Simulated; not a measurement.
# ZrF+ (quintet): correlated methods under varied settings

What do other methods and options give for ZrF+ (quintet) at this geometry, and how long do they take?

Computed with an electronic-structure code, Gaussian basis. Level: the settings change from run to run.

27 further runs of the same task are left out: 12 for a known fault of the program, 6 that didn't finish, 9 set aside as unsound or not needed.

## Step 1: What is computed

The geometry is a PBE0/def2-TZVP stationary point (not a proven minimum) of the parent state, kept for this charge and spin. No spin-orbit coupling is included. Elements past krypton take def2 core potentials.

2 atoms, charge 1, spin multiplicity 5.

Atoms are counted from 1 here; the program's logs count them from 0.

Bond lengths: Zr1–F2 1.889 Å.

## Step 2: BCCD on ROHF/def2-SVP

in.yaml

```yaml
crystal:
  periodic: [false, false, false]
  atoms:
    - {symbol: Zr, position_ang: [0.000000, 0.000000, 0.000000]}
    - {symbol: F, position_ang: [0.000000, 0.000000, 1.888800]}
basis:
  gaussian: {orbitals: def2-SVP}
total_charge: 1
magnetization: {spin_polarized: false, initial_magnetization: 4}
correlation: {method: bccd, electrons: outside_noble_gas}
```

Run with:

```
dft run in.yaml --threads 1 --pin off --events-out ev --progress --plain --max-ram 2393MiB
```

Standard output:

```text
Functional definition: HF
  name "HF"
  cite "Fock, Z. Phys. 61, 126 (1930) doi:10.1007/BF01340294"
  parent pbe
  exchange = exact_x
  correlation = 0
456 factors; integrals over basis functions are off by at most 8.1e-4 eV
mean field evaluation 1: about -3954.2644 eV, gradient 2.9e1 eV
mean field evaluation 2: about -3954.4136 eV, gradient 2.9e1 eV
mean field evaluation 4: about -3956.9365 eV, gradient 1.6e0 eV
mean field evaluation 8: about -3956.9613 eV, gradient 1.4e-1 eV
mean field evaluation 16: about -3957.0576 eV, gradient 7.3e-1 eV
mean field evaluation 32: about -3957.5740 eV, gradient 6.3e-3 eV
mean field evaluation 64: about -3957.1296 eV, gradient 1.2e0 eV
mean field evaluation 96: about -3956.9622 eV, gradient 3.9e-4 eV
mean field evaluation 128: about -3957.5894 eV, gradient 1.6e-6 eV
mean field evaluation 160: about -3957.6899 eV, gradient 1.9e-6 eV
mean field evaluation 192: about -3957.8290 eV, gradient 1.9e-6 eV
mean field evaluation 224: about -3957.7028 eV, gradient 2.0e-6 eV
mean field evaluation 256: about -3957.9293 eV, gradient 6.2e-2 eV
mean field evaluation 288: about -3957.9296 eV, gradient 3.2e-2 eV
mean field evaluation 320: about -3957.9292 eV, gradient 6.8e-3 eV
mean field evaluation 352: about -3957.7226 eV, gradient 4.0e-1 eV
mean field evaluation 384: about -3957.8442 eV, gradient 7.1e-1 eV
mean field evaluation 416: about -3957.9295 eV, gradient 4.5e-3 eV
mean field evaluation 448: about -3957.8744 eV, gradient 4.4e0 eV
mean field evaluation 480: about -3957.9283 eV, gradient 5.8e-1 eV
mean field evaluation 512: about -3957.9287 eV, gradient 6.3e-2 eV
mean field evaluation 544: about -3957.9185 eV, gradient 1.0e0 eV
mean field evaluation 576: about -3957.3460 eV, gradient 2.0e0 eV
mean field evaluation 608: about -3957.8666 eV, gradient 1.7e-6 eV
mean field evaluation 640: about -3955.0487 eV, gradient 2.3e1 eV
mean field evaluation 672: about -3956.9768 eV, gradient 1.1e0 eV
mean field evaluation 704: about -3957.6883 eV, gradient 2.5e-1 eV
mean field evaluation 736: about -3957.6852 eV, gradient 6.4e0 eV
mean field evaluation 768: about -3957.9183 eV, gradient 1.6e-1 eV
mean field evaluation 800: about -3957.8022 eV, gradient 1.4e0 eV
mean field evaluation 832: about -3957.8666 eV, gradient 3.5e-3 eV
mean field evaluation 864: about -3957.6899 eV, gradient 2.2e-3 eV
mean field evaluation 896: about -3957.5745 eV, gradient 3.2e-2 eV
mean field evaluation 928: about -3957.4222 eV, gradient 3.1e-3 eV
mean field evaluation 960: about -3957.4462 eV, gradient 4.4e-2 eV
mean field evaluation 992: about -3957.4250 eV, gradient 4.5e-1 eV
mean field evaluation 1024: about -3957.2740 eV, gradient 1.2e0 eV
mean field evaluation 1056: about -3957.2595 eV, gradient 3.1e-4 eV
mean field evaluation 1088: about -3957.2013 eV, gradient 1.6e0 eV
mean field evaluation 1120: about -3957.1067 eV, gradient 7.1e-1 eV
mean field evaluation 1152: about -3956.9591 eV, gradient 2.7e-1 eV
mean field evaluation 1184: about -3957.0125 eV, gradient 5.2e-4 eV
mean field evaluation 1216: about -3956.9963 eV, gradient 1.3e0 eV
mean field evaluation 1248: about -3957.0033 eV, gradient 1.8e0 eV
mean field evaluation 1280: about -3957.0770 eV, gradient 5.0e-1 eV
mean field evaluation 1312: about -3957.0116 eV, gradient 5.3e-1 eV
mean field evaluation 1344: about -3956.9271 eV, gradient 1.7e-1 eV
mean field evaluation 1376: about -3956.9894 eV, gradient 1.9e0 eV
mean field evaluation 1408: about -3956.7999 eV, gradient 7.2e-1 eV
mean field evaluation 1440: about -3956.7785 eV, gradient 8.7e-1 eV
mean field evaluation 1472: about -3955.0487 eV, gradient 2.3e1 eV
mean field evaluation 1504: about -3957.8290 eV, gradient 8.3e-3 eV
mean field evaluation 1536: about -3957.8289 eV, gradient 2.5e-2 eV
mean field evaluation 1568: about -3957.5890 eV, gradient 1.3e-1 eV
mean field evaluation 1600: about -3957.7026 eV, gradient 7.2e-2 eV
mean field evaluation 1632: about -3957.6409 eV, gradient 1.6e0 eV
mean field evaluation 1664: about -3957.2856 eV, gradient 2.1e-2 eV
mean field evaluation 1696: about -3956.8977 eV, gradient 1.9e0 eV
mean field evaluation 1728: about -3956.8769 eV, gradient 9.1e-1 eV
mean field evaluation 1760: about -3956.9995 eV, gradient 1.0e0 eV
mean field evaluation 1792: about -3957.0184 eV, gradient 2.0e-1 eV
mean field evaluation 1824: about -3956.9894 eV, gradient 1.5e0 eV
mean field evaluation 1856: about -3956.4096 eV, gradient 9.7e-2 eV
mean field evaluation 1888: about -3956.4013 eV, gradient 1.3e0 eV
mean field evaluation 1920: about -3952.6035 eV, gradient 1.4e1 eV
mean field evaluation 1952: about -3957.2851 eV, gradient 4.2e-2 eV
mean field evaluation 1984: about -3957.8284 eV, gradient 6.9e-2 eV
mean field evaluation 2016: about -3957.3969 eV, gradient 1.1e0 eV
mean field evaluation 2048: about -3957.0022 eV, gradient 3.5e-3 eV
mean field evaluation 2080: about -3957.0677 eV, gradient 1.6e0 eV
mean field evaluation 2112: about -3955.3915 eV, gradient 7.8e-1 eV
mean field evaluation 2144: about -3955.6466 eV, gradient 4.6e0 eV
mean field evaluation 2176: about -3954.0848 eV, gradient 9.1e-1 eV
mean field evaluation 2208: about -3956.8088 eV, gradient 8.0e0 eV
mean field evaluation 2240: about -3957.8286 eV, gradient 1.1e-1 eV
mean field evaluation 2272: about -3957.6842 eV, gradient 2.2e-1 eV
mean field evaluation 2304: about -3957.5847 eV, gradient 3.5e-1 eV
mean field evaluation 2336: about -3957.2622 eV, gradient 5.6e0 eV
mean field evaluation 2368: about -3957.4462 eV, gradient 1.3e-3 eV
mean field evaluation 2400: about -3957.4462 eV, gradient 7.1e-3 eV
mean field evaluation 2432: about -3957.2602 eV, gradient 3.5e-1 eV
mean field evaluation 2464: about -3957.0125 eV, gradient 2.3e-3 eV
mean field evaluation 2496: about -3957.0110 eV, gradient 4.7e-1 eV
mean field evaluation 2528: about -3956.9407 eV, gradient 1.7e-1 eV
mean field evaluation 2560: about -3955.4385 eV, gradient 5.5e0 eV
mean field evaluation 2592: about -3957.0341 eV, gradient 1.3e0 eV
mean field evaluation 2624: about -3956.9762 eV, gradient 1.5e0 eV
mean field evaluation 2656: about -3956.6881 eV, gradient 3.1e-1 eV
mean field evaluation 2688: about -3956.8098 eV, gradient 7.9e-2 eV
mean field evaluation 2720: about -3956.5332 eV, gradient 8.2e-2 eV
mean field evaluation 2752: about -3955.2252 eV, gradient 1.1e1 eV
mean field evaluation 2784: about -3957.6899 eV, gradient 8.7e-3 eV
mean field evaluation 2816: about -3957.7023 eV, gradient 1.2e-1 eV
mean field evaluation 2848: about -3957.4432 eV, gradient 2.4e-1 eV
mean field evaluation 2880: about -3957.6735 eV, gradient 3.7e-1 eV
mean field evaluation 2912: about -3957.4222 eV, gradient 3.8e-4 eV
mean field evaluation 2944: about -3957.2339 eV, gradient 8.9e-3 eV
mean field evaluation 2976: about -3957.2648 eV, gradient 5.4e-1 eV
mean field evaluation 3008: about -3956.9611 eV, gradient 4.2e-2 eV
mean field evaluation 3040: about -3957.0283 eV, gradient 7.2e-1 eV
mean field evaluation 3072: about -3957.0117 eV, gradient 1.8e-1 eV
mean field evaluation 3104: about -3956.8075 eV, gradient 7.7e-3 eV
mean field evaluation 3136: about -3956.7762 eV, gradient 9.9e-1 eV
mean field evaluation 3168: about -3956.5383 eV, gradient 3.3e-1 eV
mean field evaluation 3200: about -3956.7065 eV, gradient 7.7e0 eV
mean field evaluation 3232: about -3957.8290 eV, gradient 2.1e-2 eV
mean field evaluation 3264: about -3957.8666 eV, gradient 1.2e-2 eV
mean field evaluation 3296: about -3957.5629 eV, gradient 1.3e0 eV
mean field evaluation 3328: about -3957.5894 eV, gradient 3.9e-4 eV
mean field evaluation 3360: about -3957.7028 eV, gradient 1.2e-2 eV
mean field evaluation 3392: about -3957.4462 eV, gradient 5.1e-2 eV
mean field evaluation 3424: about -3957.1963 eV, gradient 1.6e0 eV
mean field evaluation 3456: about -3955.8828 eV, gradient 5.5e0 eV
mean field evaluation 3488: about -3957.2857 eV, gradient 1.2e-3 eV
mean field evaluation 3520: about -3957.0125 eV, gradient 4.4e-4 eV
mean field evaluation 3552: about -3956.9108 eV, gradient 3.9e-1 eV
mean field evaluation 3584: about -3956.9624 eV, gradient 8.3e-1 eV
mean field evaluation 3616: about -3957.0641 eV, gradient 3.0e-1 eV
mean field evaluation 3648: about -3957.0081 eV, gradient 2.3e-1 eV
mean field evaluation 3680: about -3956.8170 eV, gradient 1.3e-1 eV
mean field evaluation 3712: about -3956.8075 eV, gradient 9.1e-5 eV
mean field evaluation 3744: about -3956.5363 eV, gradient 6.0e-1 eV
mean field evaluation 3776: about -3955.9276 eV, gradient 9.1e0 eV
mean field evaluation 3808: about -3957.8592 eV, gradient 5.5e-1 eV
mean field evaluation 3840: about -3957.8290 eV, gradient 1.1e-3 eV
mean field evaluation 3872: about -3957.5894 eV, gradient 3.8e-3 eV
mean field evaluation 3904: about -3957.7028 eV, gradient 9.9e-3 eV
mean field evaluation 3936: about -3957.6600 eV, gradient 5.1e-1 eV
mean field evaluation 3968: about -3957.2339 eV, gradient 2.6e-3 eV
mean field evaluation 4000: about -3957.2855 eV, gradient 2.7e-2 eV
mean field evaluation 4032: about -3956.9046 eV, gradient 1.9e0 eV
mean field evaluation 4064: about -3957.6110 eV, gradient 1.0e0 eV
mean field evaluation 4096: about -3957.0125 eV, gradient 3.7e-2 eV
mean field evaluation 4128: about -3956.8805 eV, gradient 4.0e-1 eV
mean field evaluation 4160: about -3956.5334 eV, gradient 9.1e-3 eV
mean field evaluation 4192: about -3956.1245 eV, gradient 5.4e0 eV
mean field evaluation 4224: about -3955.2911 eV, gradient 6.8e0 eV
mean field evaluation 4256: about -3957.8290 eV, gradient 7.3e-3 eV
mean field evaluation 4288: about -3957.8653 eV, gradient 2.0e-1 eV
mean field evaluation 4320: about -3957.3438 eV, gradient 2.2e0 eV
mean field evaluation 4352: about -3957.4462 eV, gradient 7.3e-3 eV
mean field evaluation 4384: about -3957.4211 eV, gradient 8.6e-2 eV
mean field evaluation 4416: about -3957.6646 eV, gradient 7.6e-1 eV
mean field evaluation 4448: about -3957.6899 eV, gradient 3.7e-3 eV
mean field evaluation 4480: about -3957.2339 eV, gradient 4.8e-4 eV
mean field evaluation 4512: about -3956.8852 eV, gradient 5.6e-2 eV
mean field evaluation 4544: about -3956.3619 eV, gradient 2.2e0 eV
mean field evaluation 4576: about -3956.6074 eV, gradient 1.0e0 eV
mean field evaluation 4608: about -3956.8295 eV, gradient 1.2e0 eV
mean field evaluation 4640: about -3953.8045 eV, gradient 1.5e1 eV
mean field evaluation 4672: about -3957.2342 eV, gradient 1.3e0 eV
mean field evaluation 4704: about -3956.9622 eV, gradient 1.7e-3 eV
mean field evaluation 4736: about -3957.8290 eV, gradient 1.3e-3 eV
mean field evaluation 4768: about -3957.0125 eV, gradient 2.2e-4 eV
mean field -3957.92994408 eV, -145.4512426636 hartree, gradient 9.7e-9 eV, S^2 6.000000; 54 other end points of the search recorded, 0 dependent functions left out
mean field evaluation 4800: about -3957.4805 eV, gradient 6.2e-2 eV
mean field evaluation 4832: about -3958.1341 eV, gradient 3.0e-4 eV
mean field evaluation 4864: about -3958.1333 eV, gradient 1.7e-1 eV
mean field evaluation 4896: about -3958.0401 eV, gradient 6.2e-1 eV
mean field evaluation 4928: about -3956.9893 eV, gradient 1.9e0 eV
mean field evaluation 4960: about -3958.1274 eV, gradient 1.2e0 eV
mean field evaluation 4992: about -3958.1428 eV, gradient 4.4e-1 eV
mean field evaluation 5024: about -3957.6725 eV, gradient 1.3e0 eV
mean field evaluation 5056: about -3957.9020 eV, gradient 1.6e-1 eV
determinant -3957.92994408 eV, -145.4512426636 hartree, with singles and doubles -3962.68173988 eV, -145.6258679384 hartree
determinant -3957.92921190 eV, -145.4512157565 hartree, with singles and doubles -3962.68084971 eV, -145.6258352254 hartree
determinant -3957.86660857 eV, -145.4489151265 hartree, with singles and doubles -3962.64008886 eV, -145.6243372918 hartree
determinant -3957.82900882 eV, -145.4475333611 hartree, with singles and doubles -3962.63063400 eV, -145.6239898320 hartree
determinant -3957.70282597 eV, -145.4428962271 hartree, with singles and doubles -3962.46064197 eV, -145.6177427399 hartree
determinant -3957.68987364 eV, -145.4424202379 hartree, with singles and doubles -3962.47481814 eV, -145.6182637046 hartree
determinant -3957.58939836 eV, -145.4387278393 hartree, with singles and doubles -3962.49994406 eV, -145.6191870653 hartree
determinant -3957.57398045 eV, -145.4381612417 hartree, with singles and doubles -3962.33018848 eV, -145.6129486628 hartree
determinant -3957.44624527 eV, -145.4334670603 hartree, with singles and doubles -3962.21804895 eV, -145.6088276109 hartree
determinant -3957.42220028 eV, -145.4325834233 hartree, with singles and doubles -3962.22079898 eV, -145.6089286728 hartree
determinant -3957.28573492 eV, -145.4275684136 hartree, with singles and doubles -3962.14438657 eV, -145.6061205687 hartree
determinant -3957.27488561 eV, -145.4271697091 hartree, with singles and doubles -3962.13120161 eV, -145.6056360302 hartree
determinant -3957.25952485 eV, -145.4266052114 hartree, with singles and doubles -3962.11579985 eV, -145.6050700258 hartree
determinant -3957.23394770 eV, -145.4256652686 hartree, with singles and doubles -3962.16049460 eV, -145.6067125278 hartree
determinant -3957.01250356 eV, -145.4175273466 hartree, with singles and doubles -3961.75406277 eV, -145.5917764333 hartree
determinant -3957.00220362 eV, -145.4171488306 hartree, with singles and doubles -3961.75128717 eV, -145.5916744322 hartree
determinant -3957.00220190 eV, -145.4171487673 hartree, with singles and doubles -3961.75133387 eV, -145.5916761481 hartree
determinant -3956.96222664 eV, -145.4156797038 hartree, with singles and doubles -3961.82767756 eV, -145.5944817272 hartree
determinant -3956.93439998 eV, -145.4146570929 hartree, with singles and doubles -3961.79917965 eV, -145.5934344481 hartree
determinant -3956.88515668 eV, -145.4128474349 hartree, with singles and doubles -3961.72595766 eV, -145.5907435896 hartree
determinant -3956.80746251 eV, -145.4099922267 hartree, with singles and doubles -3961.54382941 eV, -145.5840505000 hartree
determinant -3956.68791561 eV, -145.4055989592 hartree, with singles and doubles -3961.51601938 eV, -145.5830285001 hartree
determinant -3956.53341556 eV, -145.3999211871 hartree, with singles and doubles -3961.37594577 eV, -145.5778808901 hartree
determinant -3956.41001695 eV, -145.3953863719 hartree, with singles and doubles -3961.07806953 eV, -145.5669341401 hartree
determinant -3956.40825985 eV, -145.3953217997 hartree, with singles and doubles -3961.07599170 eV, -145.5668577813 hartree
determinant -3955.43852613 eV, -145.3596847426 hartree, with singles and doubles -3960.20908354 eV, -145.5349994938 hartree
determinant -3957.92994408 eV, -145.4512426636 hartree, with singles and doubles -3962.68701045 eV, -145.6260616285 hartree
determinant -3957.92921190 eV, -145.4512157565 hartree, with singles and doubles -3962.68615829 eV, -145.6260303120 hartree
determinant -3957.86660857 eV, -145.4489151265 hartree, with singles and doubles -3962.66227628 eV, -145.6251526645 hartree
determinant -3957.82900882 eV, -145.4475333611 hartree, with singles and doubles -3962.65418981 eV, -145.6248554922 hartree
determinant -3957.70282597 eV, -145.4428962271 hartree, with singles and doubles -3962.50267128 eV, -145.6192872887 hartree
determinant -3957.68987364 eV, -145.4424202379 hartree, with singles and doubles -3962.50925322 eV, -145.6195291706 hartree
determinant -3957.58939836 eV, -145.4387278393 hartree, with singles and doubles -3962.54071530 eV, -145.6206853807 hartree
determinant -3957.57398045 eV, -145.4381612417 hartree, with singles and doubles -3962.33336576 eV, -145.6130654257 hartree
determinant -3957.44624527 eV, -145.4334670603 hartree, with singles and doubles -3962.24547379 eV, -145.6098354553 hartree
determinant -3957.42220028 eV, -145.4325834233 hartree, with singles and doubles -3962.24514385 eV, -145.6098233304 hartree
determinant -3957.28573492 eV, -145.4275684136 hartree, with singles and doubles -3962.31768989 eV, -145.6124893481 hartree
determinant -3957.23394770 eV, -145.4256652686 hartree, with singles and doubles -3962.19758148 eV, -145.6080754453 hartree
5 core orbitals not correlated, not the lowest: weight in the atoms' cores, before any rotation towards them, 0.850 or more for the frozen orbitals, at most 0.223 for the correlated occupied ones
reference -3957.92994408 eV, -145.4512426636 hartree; 7, 3 occupied and 33, 37 virtual orbitals, 456 factors
second order -4.25798891 eV of doubles, -0.07527313 eV of singles
cycle   1  -4.75250468 eV  change    4.6e-3 eV  update   4.2e-3
cycle   2  -4.75056760 eV  change    1.9e-3 eV  update   9.5e-4
cycle   3  -4.75052147 eV  change    4.6e-5 eV  update   4.5e-4
cycle   4  -4.75035293 eV  change    1.7e-4 eV  update   2.8e-4
cycle   5  -4.75039134 eV  change   -3.8e-5 eV  update   2.3e-4
cycle   6  -4.75036923 eV  change    2.2e-5 eV  update   1.8e-4
cycle   7  -4.75033160 eV  change    3.8e-5 eV  update   1.5e-4
cycle   8  -4.75030562 eV  change    2.6e-5 eV  update   1.3e-4
cycle   9  -4.75029423 eV  change    1.1e-5 eV  update   1.0e-4
cycle  10  -4.75027325 eV  change    2.1e-5 eV  update   8.4e-5
cycle  11  -4.75025919 eV  change    1.4e-5 eV  update   7.1e-5
cycle  12  -4.75025119 eV  change    8.0e-6 eV  update   5.9e-5
cycle  13  -4.75026350 eV  change   -1.2e-5 eV  update   4.2e-5
cycle  14  -4.75027396 eV  change   -1.0e-5 eV  update   2.9e-5
cycle  15  -4.75027727 eV  change   -3.3e-6 eV  update   2.3e-5
cycle  16  -4.75027874 eV  change   -1.5e-6 eV  update   2.0e-5
cycle  17  -4.75028381 eV  change   -5.1e-6 eV  update   1.7e-5
cycle  18  -4.75028577 eV  change   -2.0e-6 eV  update   1.4e-5
cycle  19  -4.75028749 eV  change   -1.7e-6 eV  update   1.3e-5
cycle  20  -4.75028883 eV  change   -1.3e-6 eV  update   1.2e-5
cycle  21  -4.75029150 eV  change   -2.7e-6 eV  update   1.0e-5
Total energy: -3962.68023558 eV, -145.6258126563 hartree
```

Run time: 40 s. Hardware: 1 thread of Arm Neoverse V1, shared host.

From the report: correlation -4.7503 eV; largest double amplitude 0.04.

(Part 1 of 2 ends here.)
